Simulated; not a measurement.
# Li2CoCl4: where the electrons are, part 3 of 3

Aim: see in Li2CoCl4 how the density differs from that of free atoms, which states sit where, how the functional moves the density, how the density follows a moved atom and how charge passes between sublattices. The geometry is as listed and is not relaxed.

DFT PBE, scalar-relativistic, plane waves, PAW.

### Step 6. The crystal without its Li atoms

The atoms left keep their places in the same cell.

Contents of input.yaml:

```yaml
crystal:
  lattice:
    - [3.61922174, -4.91556789, 0.0]
    - [3.61922174, 4.91556789, 0.0]
    - [0.0, 0.0, 3.58948008]
  atoms:
    - { symbol: Co, position: [0.0, 0.0, 0.0], spin: 2.45 }
    - { symbol: Cl, position: [0.77130017, 0.77130017, 0.5], spin: 1.0 }
    - { symbol: Cl, position: [0.7664696, 0.2335304, 0.0], spin: 1.0 }
    - { symbol: Cl, position: [0.22869983, 0.22869983, 0.5], spin: 1.0 }
    - { symbol: Cl, position: [0.2335304, 0.7664696, 0.0], spin: 1.0 }
magnetization:
  spin_polarized: true
basis:
  ecutwfc: 500
  fft_grid_basis: typed
kpoints:
  mp_grid: { grid: [4, 4, 8] }
hamiltonian:
  xc: pbe
  pseudopotentials: { kind: paw }
scf:
  occupations: { method: gaussian, width: 0.1 }
output:
  forces: true
  stress: true
  eigenvalues: true
  bader: true
  write_density: true
  volumetric_format: npy
  populations: true
```

Started as:

```
$ dft run input.yaml --threads 2 --pin off --max-ram 4096MiB --backend cpu --events-out ev --progress --plain --runs-dir out
```

Output, shortened:

```text
Warning: RAYON_NUM_THREADS=2 ignored (pool sized by the plan → 2); use --threads N
[...]
Pseudopotentials: kind: paw
Pseudopotential: Co, paw, valence charge 17, recommended cutoff 420 eV (normal), Co.paw
Pseudopotential: Cl, paw, valence charge 7, recommended cutoff 420 eV (normal), Cl.paw
Functional definition: PBE
[...]
Crystal: 5 atoms, lattice volume = 127.718 Å³
[...]
     1     Cl      7.2412     0.0451
     2     Cl      7.1689     0.2820
     3     Cl      7.2412     0.0451
     4     Cl      7.1689     0.2820
  spilling = 0.004169 (of n_electrons = 45.000000)
--- Bader charges: 5 sites ---
  site symbol  charge [e]  shift [e]    m [muB]
     0     Co      1.1600     0.0065     1.6594
     1     Cl     -0.3393     0.0022     0.0324
     2     Cl     -0.2407     0.0010     0.2709
     3     Cl     -0.3393     0.0022     0.0324
     4     Cl     -0.2407     0.0010     0.2709
  estimated error of the sums over rays = 1.5e-4 e
```

Run time: 4 min. Hardware: 2 threads of Arm Neoverse N1, shared host; peak memory 0.96 GiB.

### Step 7. The Li sublattice alone

The atoms left keep their places in the same cell.

Contents of input.yaml:

```yaml
crystal:
  lattice:
    - [3.61922174, -4.91556789, 0.0]
    - [3.61922174, 4.91556789, 0.0]
    - [0.0, 0.0, 3.58948008]
  atoms:
    - { symbol: Li, position: [0.5, 0.0, 0.5] }
    - { symbol: Li, position: [0.0, 0.5, 0.5] }
basis:
  ecutwfc: 500
  fft_grid_basis: typed
kpoints:
  mp_grid: { grid: [4, 4, 8] }
hamiltonian:
  xc: pbe
  pseudopotentials: { kind: paw }
scf:
  occupations: { method: gaussian, width: 0.1 }
output:
  forces: true
  stress: true
  eigenvalues: true
  bader: true
  write_density: true
  volumetric_format: npy
```

Started as:

```
$ dft run input.yaml --threads 2 --pin off --max-ram 4096MiB --backend cpu --events-out ev --progress --plain --runs-dir out
```

Output, shortened:

```text
Warning: RAYON_NUM_THREADS=2 ignored (pool sized by the plan → 2); use --threads N
[...]
Pseudopotentials: kind: paw
Pseudopotential: Li, paw, valence charge 3, recommended cutoff 420 eV (normal), Li.paw
Functional definition: PBE
[...]
Crystal: 2 atoms, lattice volume = 127.718 Å³
Basis set: ecut = 500 eV, 3249 PW (Γ), exchange–correlation on 90×90×54 points (8 copies of the dense FFT grid, shifted against one another)
[...]
--- Stress (GPa, compression-positive) ---
       -1.936738      -0.000000       0.000000
       -0.000000      -1.145702      -0.000000
        0.000000      -0.000000      -1.824391
  P = ⅓ Tr σ = -1.6356 GPa (-16.356 kbar)
--- Band table (eV; the first three rows and the last of 35) ---
  k-point 0: bands = ["-49.6641", "-49.6635", "-3.3427", "-0.5274", "0.5611", "0.8952", "1.6352"]
[...]
--- Bader charges: 2 sites ---
  site symbol  charge [e]  shift [e]
     0     Li      0.0000     0.0000
     1     Li      0.0000     0.0000
  estimated error of the sums over rays = 3.0e-7 e
```

It took 6.5 s on 2 threads of Arm Neoverse N1, shared host; peak memory 0.34 GiB.

### Step 8. Outcome

The summary covers parts 1 to 3.

| quantity | value |
| --- | --- |
| gap on the mesh | 0.32 eV |
| pressure | 3.7 GPa |
| Bader charges | Li +0.90, Co +1.09, Cl -0.76 to -0.68 e |
| moment | 3.00 μB/cell |
| the top of the valence band | Co 3d (75 %) and Cl 3p (25 %) |
| the bottom of the conduction band | Co 3d (90 %) |
| with r2SCAN | gap 1.61 eV, 3.1 GPa, 11 min against 19 min |

Some planned runs did not finish and are left out.

The gaps are Kohn-Sham values of a semilocal functional, not quasiparticle or optical gaps. Such gaps usually fall short of the measured ones.
